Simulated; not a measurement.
# SnO: response to strain

SnO is deformed so: equal xx and yy strain of -2 %. What stress and forces result, by LAPW, PAW and all-electron datasets made for the crystal?

Program: an electronic-structure code. Level of theory: DFT LDA, scalar-relativistic. These are calculated values, not measurements.

**What is known from experiment.**

The phase meant is tetragonal SnO (α-PbO type, P4/nmm). In ¹¹⁹Sn Mössbauer spectra of a reference powder, the major doublet has a quadrupole splitting of 1.38 ± 0.01 mm/s, stable from 20 to 300 K, and an isomer shift relative to BaSnO₃ that rises on cooling to 2.85 ± 0.01 mm/s at 20 K [1].

Resistivity of polycrystalline powder places the insulator–metal transition near 6 GPa, or near 5 GPa in the same paper's phase diagram [5]; earlier infrared and x-ray work quoted there gives about 5 GPa at room temperature, without structural change [5]. The superconducting onset is 1.3 K at 5.8 GPa and 1.7 K at 7.9 GPa, where zero resistivity is reached at 0.8 K [5]. By the criterion of a 10% resistivity drop, Tc peaks at 1.4 K at 9.3 GPa and falls to about 0.4 K at 16.2 GPa [5].

Tauc plots give an indirect gap of 0.68 eV from photoconductance of an ALD-grown transistor channel containing minority SnO₂, and a direct gap of 2.9 eV from absorption of an ALD film [6]. The exponent printed for the direct plot is that of an indirect gap, but the result lies near the usual direct gap of about 2.7 eV.

Unintentionally doped (001) MBE films have in-plane Seebeck coefficients at room temperature of 480 ± 45 and 523 ± 7 μV/K on YSZ(001), and 616 ± 26 μV/K for a textured film on Al₂O₃(0001), at Hall hole densities of 2.5, 3.8 and 4.8 × 10¹⁸ cm⁻³ respectively [2]. This rise with hole density is the reverse of simple single-band behaviour, so the films do not form a plain doping series.

A sputtered film annealed in air shows Raman peaks at 112.1 and 211 cm⁻¹, assigned to A1g and B1g respectively [4]; the positions are as usual, but the accepted labels are the reverse.

In mixed-valence films under copper oxide, the fitted Sn²⁺ 4d5/2 and 4d3/2 levels lie at 25.6 and 26.7 eV [4]. A calculation without spin-orbit coupling gives a single 4d level, to be compared with their weighted mean, about 0.4 eV deeper than 4d5/2.

Least secure are two XPS features of a mixed SnO₂/SnO powder: an O 1s component at 530.1 eV, which overlaps strongly with that of SnO₂, and a valence-band shoulder near 2.8 eV, attributed to Sn 5s-derived states of SnO by comparison with a summed spectrum [3].

Sources

[1] "Debye Temperature Evaluation for Secondary Battery Cathode of α-SnxFe1−xOOH Nanoparticles Derived from the 57Fe- and 119Sn-Mössbauer Spectra" (2024, doi:10.3390/ijms25052488)
[2] "Plasma-assisted molecular beam epitaxy of SnO(001) films: Metastability, hole transport properties, Seebeck coefficient, and effective hole mass" (2020, arXiv:2007.13448)
[3] "Structural and electronic phase evolution of Tin dioxide" (2016, arXiv:1606.08137)
[4] "Low Temperature Processed Complementary Metal Oxide Semiconductor (CMOS) Device by Oxidation Effect from Capping Layer" (2015, doi:10.1038/srep09617)
[5] "Superconductivity in SnO: a Nonmagnetic Analog to Fe-based Superconductors?" (2010, arXiv:1009.3787)
[6] "Defect density of states of tin oxide and copper oxide p-type thin-film transistors" (2024, arXiv:2412.09533)

The runs below aren't set against these values.

## Step 1: The system as given

Symmetry: P4/nmm, No. 129, tetragonal system. The conventional cell has a = 3.802 Å, b = 3.802 Å, c = 4.836 Å, α = 90.00°, β = 90.00°, γ = 90.00°. Sn (site symmetry 4mm) has 4 O at 2.22 Å as nearest neighbours. O (site symmetry -4m2) is surrounded by 4 Sn at 2.22 Å.

Structure file:

```xyz
4
Lattice="3.8020 0.0000 0.0000 0.0000 3.8020 0.0000 0.0000 0.0000 4.8360" Properties=species:S:1:pos:R:3 pbc="T T T"
Sn    0.0000    1.9010    1.1534
Sn    1.9010    0.0000    3.6826
O     0.0000    0.0000    0.0000
O     1.9010    1.9010    0.0000
```

Atoms are numbered in the order of the input: Sn1, Sn2, O3, O4.

## Step 2: After the deformation

Space group P4/nmm before, P4/nmm after.

## Step 3: All-electron LAPW

File input.yaml:

```yaml
crystal:
  lattice:
    - [3.72596, 0.0, 0.0]
    - [0.0, 3.72596, 0.0]
    - [0.0, 0.0, 4.836]
  atoms:
    - { symbol: Sn, position: [0.0, 0.5, 0.2385] }
    - { symbol: Sn, position: [0.5, 0.0, 0.7615] }
    - { symbol: O, position: [0.0, 0.0, 0.0] }
    - { symbol: O, position: [0.5, 0.5, 0.0] }
kpoints:
  mp_grid: { grid: [6, 6, 5] }
  band_path:
    path:
      - [0.0, 0.0, 0.0]
      - [0.0, 0.5, 0.0]
      - [0.5, 0.5, 0.0]
      - [0.0, 0.0, 0.0]
      - [0.0, 0.0, 0.5]
      - [0.0, 0.5, 0.5]
      - [0.5, 0.5, 0.5]
      - [0.0, 0.0, 0.5]
      - [0.0, 0.5, 0.0]
    npoints: 5
scf:
  occupations: { method: fermi_dirac, width: 0.02 }
hamiltonian:
  xc: lda
  pseudopotentials: { kind: all_electron, lapw: { basis_error: 0.0005 } }
output:
  forces: true
  stress: true
  eigenvalues: true
```

On the command line:

```
$ dft run input.yaml --threads 1 --pin off --max-ram 4096MiB --backend cpu --events-out ev --progress --plain --runs-dir out
```

Log, cut to the lines that bear on the results:

```text
LAPW: plane waves up to 10.045 Å⁻¹, error target 5.0e-4 eV per atom; small_component_spin mean_spin; O in spheres of 0.973 Å, 8 of its electrons in bands, Dirac shells []; Sn in spheres of 1.218 Å, 32 of its electrons in bands, Dirac shells []
[...]
Pseudopotentials: kind: all_electron
Pseudopotential: Sn, LAPW, valence charge 32, Koelling and Harmon's equation, gaussian nucleus
Pseudopotential: O, LAPW, valence charge 8, Koelling and Harmon's equation, gaussian nucleus
Functional definition: SPW92
[...]
Crystal: 4 atoms, lattice volume = 67.137 Å³
Basis set: ecut = 384.442442591717 eV, 1155 PW (Γ), exchange–correlation at level 2
Bands: 48, of which v1, the nominal top of the filled ones, is band 40 counted from 1 (39 counted from 0)
Symmetry: 16 space group operations
Space group: P4/nmm (ITA 129), of the structure as read, at distance tolerance 4.1e-5 Å
k-points: 30 of 180
[...]
SCF iter   1: F=—  HF=-339966.167263 eV  |F-HF|=—  |Δ(HF+E_count)|=         —  Δρ=8.88e-2  dr2=7.07e0  ethr=8.84e-3  ⟨swp⟩=2.0  Hψ=8486  notcnv=0
[...]
the basis was enlarged: its passes take 587.5 KiB over the memory plan, 1 of 1 planned eigensolver slots
[...]
SCF iter  10: F=-339962.581861 eV  HF=-339962.581861 eV  |F-HF|=1.03e-8  |Δ(HF+E_count)|=   2.80e-8  Δρ=2.85e-6  dr2=8.02e-9  ethr=4.51e-10  ⟨swp⟩=2.2  Hψ=4092  notcnv=0
[...]
NSCF: frozen V_eff on 41 k-points
SCF converged after 10 iterations
Free energy (F): -339962.581861 eV
[...]
E sigma→0 (E₀):  -339962.581557 eV
Entropy (-TS):   -0.000609 eV (-0.152 meV/atom)
Fermi energy:    12.729177 eV
[...]
--- Forces (eV/Å), atoms counted from 1 ---
  atom   1  Sn     0.00000000     0.00000000     0.26367493
  atom   2  Sn     0.00000000     0.00000000    -0.26367493
  atom   3  O      0.00000000     0.00000000     0.00000000
  atom   4  O      0.00000000     0.00000000    -0.00000000
[...]
--- Stress (GPa, compression-positive) ---
        2.169112       0.000000       0.000000
        0.000000       2.169112       0.000000
        0.000000       0.000000      -0.099903
  P = ⅓ Tr σ = 1.4128 GPa (14.128 kbar)
--- Band table (eV; the first three rows and the last of 30) ---
[...]
```

Wall time 53 s (1 thread of Arm Neoverse V2, shared host); peak memory 0.51 GiB.

This run gives: pressure 1.41 GPa; no gap; largest force 0.264 eV/Å.

## Step 4: PAW with frozen cores

File input.yaml:

```yaml
crystal:
  lattice:
    - [3.72596, 0.0, 0.0]
    - [0.0, 3.72596, 0.0]
    - [0.0, 0.0, 4.836]
  atoms:
    - { symbol: Sn, position: [0.0, 0.5, 0.2385] }
    - { symbol: Sn, position: [0.5, 0.0, 0.7615] }
    - { symbol: O, position: [0.0, 0.0, 0.0] }
    - { symbol: O, position: [0.5, 0.5, 0.0] }
kpoints:
  mp_grid: { grid: [6, 6, 5] }
scf:
  occupations: { method: fermi_dirac, width: 0.02 }
hamiltonian:
  xc: lda
  pseudopotentials: { kind: paw }
output:
  forces: true
  stress: true
  eigenvalues: true
  efg: { contact_densities: true }
```

On the command line:

```
$ dft run input.yaml --threads 1 --pin off --max-ram 4096MiB --backend cpu --events-out ev --progress --plain --runs-dir out
```

Log:

```text
Sn: output.efg is read without spin–orbit coupling, which moves field gradients at and beside such atoms by some per cent and up to a factor of two; PAW files take it under magnetization.noncollinear and magnetization.spin_orbit
Engine: dft
Pseudopotentials: kind: paw
Pseudopotential: Sn, paw, valence charge 14, recommended cutoff 420 eV (normal)
Pseudopotential: O, paw, valence charge 6, recommended cutoff 420 eV (normal)
[... 1 set-up line as earlier in the session ...]
  exchange = slater_x
  correlation = pw_c
Crystal: 4 atoms, lattice volume = 67.137 Å³
Basis set: ecut = 420 eV, 1297 PW (Γ)
Bands: 24, of which v1, the nominal top of the filled ones, is band 20 counted from 1 (19 counted from 0)
[... 2 set-up lines as earlier in the session ...]
k-points: 30 of 180
Non-local potential: Sn, projectors of the file, l = 0: 2, l = 1: 2, l = 2: 2, l = 3: 2
Non-local potential: O, projectors of the file, l = 0: 2, l = 1: 2, l = 2: 1
PAW form: soft (Blöchl's): semilocal exchange-correlation on the pseudo side does not see the compensation charge
PAW frozen core: Sn, regenerated for the run's functional, and the local potential with it (the file was generated under x = pbe(κ = 0.804, μ = 0.2195149727645171), c = pbe(β = 0.06672455060314922))
PAW frozen core: O, regenerated for the run's functional, and the local potential with it (the file was generated under x = pbe(κ = 0.804, μ = 0.2195149727645171), c = pbe(β = 0.06672455060314922))
PAW one-centre angular grid: Sn, 590 points (default); XC on 64 Gauss nodes
PAW one-centre angular grid: O, 110 points (default); XC on 64 Gauss nodes
Initial density: superposition of atomic densities (neutral atoms: chi_scale 0, normalization atom), corrected by the library's trained network
Initial wavefunctions: pseudopotential atomic-orbital guess
Functional: x = slater, c = lda
SCF iter   1: F=—  HF=-12869.836437 eV  |F-HF|=—  |Δ(HF+E_count)|=         —  Δρ=1.48e-2  dr2=1.18e-1  ethr=1.77e-3  ⟨swp⟩=6.1  Hψ=3281  notcnv=0
preconditioner: auto → Resta (q_TF=auto, 2.503 Å⁻¹)  ε∞=3.5  [insulator: Δε(μ)=0.102 eV  Ē_g=18.141 eV  σ=0.020 eV  W_gap=0.73  n_scr=18 (ndim 8)  ℏωp=28.7 eV  f_vac=0.016  D(μ)=0.43/eV (n_scr^D=0)  ε∞_Penn≈3.5]
SCF iter   2: F=—  HF=-12869.807879 eV  |F-HF|=—  |Δ(HF+E_count)|=   2.86e-2  Δρ=5.27e-3  dr2=1.42e-2  ethr=2.95e-4  ⟨swp⟩=2.0  Hψ=1329  notcnv=0
SCF iter   3: F=—  HF=-12869.804552 eV  |F-HF|=—  |Δ(HF+E_count)|=   3.33e-3  Δρ=2.00e-3  dr2=1.99e-3  ethr=3.56e-5  ⟨swp⟩=2.1  Hψ=1049  notcnv=0
SCF iter   4: F=—  HF=-12869.803915 eV  |F-HF|=—  |Δ(HF+E_count)|=   6.37e-4  Δρ=4.63e-4  dr2=1.37e-4  ethr=4.98e-6  ⟨swp⟩=2.9  Hψ=1371  notcnv=0
SCF iter   5: F=—  HF=-12869.803884 eV  |F-HF|=—  |Δ(HF+E_count)|=   3.05e-5  Δρ=7.60e-5  dr2=5.36e-6  ethr=3.42e-7  ⟨swp⟩=2.5  Hψ=1233  notcnv=0
SCF iter   6: F=—  HF=-12869.803884 eV  |F-HF|=—  |Δ(HF+E_count)|=   2.35e-7  Δρ=1.42e-5  dr2=1.96e-7  ethr=1.34e-8  ⟨swp⟩=1.2  Hψ=776  notcnv=0
SCF iter   7: F=-12869.803884 eV  HF=-12869.803884 eV  |F-HF|=1.38e-8  |Δ(HF+E_count)|=   3.21e-8  Δρ=4.06e-6  dr2=1.43e-8  ethr=2.50e-10  ⟨swp⟩=6.2  Hψ=3180  notcnv=0
SCF 1 converged in 7 iterations: F = -12869.803884 eV  dr2 = 1.43e-8
SCF converged after 7 iterations
Free energy (F): -12869.803884 eV
Harris-Foulkes:  -12869.803884 eV  (|F-HF|=1.38e-8)
Internal energy: -12869.803278 eV  (E = F + TS)
E sigma→0 (E₀):  -12869.803581 eV
Entropy (-TS):   -0.000607 eV (-0.152 meV/atom)
Fermi energy:    10.322981 eV
--- Per-component energies (eV) ---
  E_band       = -174.798015
  E_kinetic    = 727.191264
  E_local      = -2624.191758  (includes V_loc(G=0)·N_el)
  E_nonlocal   = 45.069283
  E_hartree    = 1423.611237
  E_xc         = -903.834009
  E_vxc        = -384.772256  (∫ρ·V_xc dr)
  E_paw        = -8285.196076  (= ΣΔE_a)
  E_vpaw       = -785.326429  (= ΣTr[D̂ρ^β])
  E_aug_tail   = 0.004949  (compensation charges beyond the density's cutoff)
  E_ewald      = -3253.501805
  E_core_change = 1.043639  (= ΣΔE_core)
  E_smearing   = -0.000607  (= −TS)
  E_closure    = -0.000000  (closes the sum)
  Σ components = -12869.803884   (vs F -12869.803884, Δ=0.00e0)
--- Forces (eV/Å), atoms counted from 1 ---
  atom   1  Sn     0.00000000     0.00000000     0.26251307
  atom   2  Sn     0.00000000     0.00000000    -0.26251307
  atom   3  O      0.00000000     0.00000000    -0.00000000
  atom   4  O      0.00000000     0.00000000    -0.00000000
  max |Σ_I F_I| component: 1.67e-16 eV/Å
--- Stress (GPa, compression-positive) ---
        2.172088       0.000000       0.000000
        0.000000       2.172088       0.000000
        0.000000       0.000000      -0.110756
  P = ⅓ Tr σ = 1.4111 GPa (14.111 kbar)
--- PAW observables at the nuclei: V_zz in 10²¹ V/m², potentials from the cell's mean, atoms counted from 1 ---
  atom   1  Sn V_zz =   -18.216916   η = 0.0000   by run symmetry: allowed
            electrostatic potential = -8173.535680 V   contact ρ = 1231492.438569 e/Å³
  atom   2  Sn V_zz =   -18.216916   η = 0.0000   by run symmetry: allowed
            electrostatic potential = -8173.535680 V   contact ρ = 1231492.438569 e/Å³
  atom   3  O  V_zz =    +0.852439   η = 0.0000   by run symmetry: allowed
            electrostatic potential = -625.841050 V   contact ρ = 2126.798636 e/Å³
  atom   4  O  V_zz =    +0.852439   η = 0.0000   by run symmetry: allowed
            electrostatic potential = -625.841050 V   contact ρ = 2126.798636 e/Å³
--- Band table (eV; the first three rows and the last of 30) ---
  k-point 0: bands = ["-11.7448", "-11.2394", "-11.2324", "-11.2324", "-11.1661", "-11.1621", "-11.1038", "-11.1010", "-11.0781", "-11.0781", "-10.1820", "-7.0498", "2.1330", "3.3898", "3.6677", "3.6677", "6.5864", "6.9875", "6.9875", "10.4104", "12.6019", "14.4963", "15.0812", "15.0812"]
  k-point 1: bands = ["-11.7383", "-11.2461", "-11.2222", "-11.2222", "-11.1612", "-11.1566", "-11.1087", "-11.1069", "-11.0897", "-11.0897", "-10.1669", "-7.0500", "1.3506", "3.7065", "3.7065", "4.6037", "6.5655", "6.9819", "6.9819", "9.9806", "12.1288", "14.0870", "14.0870", "14.7199"]
  k-point 2: bands = ["-11.7275", "-11.2573", "-11.2002", "-11.2002", "-11.1503", "-11.1417", "-11.1225", "-11.1196", "-11.1138", "-11.1138", "-10.1423", "-7.0504", "0.7107", "3.7709", "3.7709", "6.4893", "6.5319", "6.9709", "6.9709", "8.5148", "11.9972", "13.3375", "13.3375", "14.2818"]
  k-point 29: bands = ["-11.6803", "-11.6803", "-11.1872", "-11.1872", "-11.1506", "-11.1506", "-11.1128", "-11.1128", "-11.0672", "-11.0672", "-8.0593", "-8.0593", "0.8283", "0.8283", "4.3369", "4.3369", "7.5788", "7.5788", "7.6817", "7.6817", "12.1602", "12.1602", "14.7736", "14.7736"]
```

Run time: 3.6 s. Hardware: 1 thread of Arm Neoverse V2, shared host; peak memory 0.36 GiB.

Read from it: pressure 1.41 GPa; no gap; largest force 0.263 eV/Å; Vzz Sn1 -18.22 (η = 0.00), O3 0.85 (η = 0.00) (10²¹ V/m²).

(Part 1 of 2 ends here.)
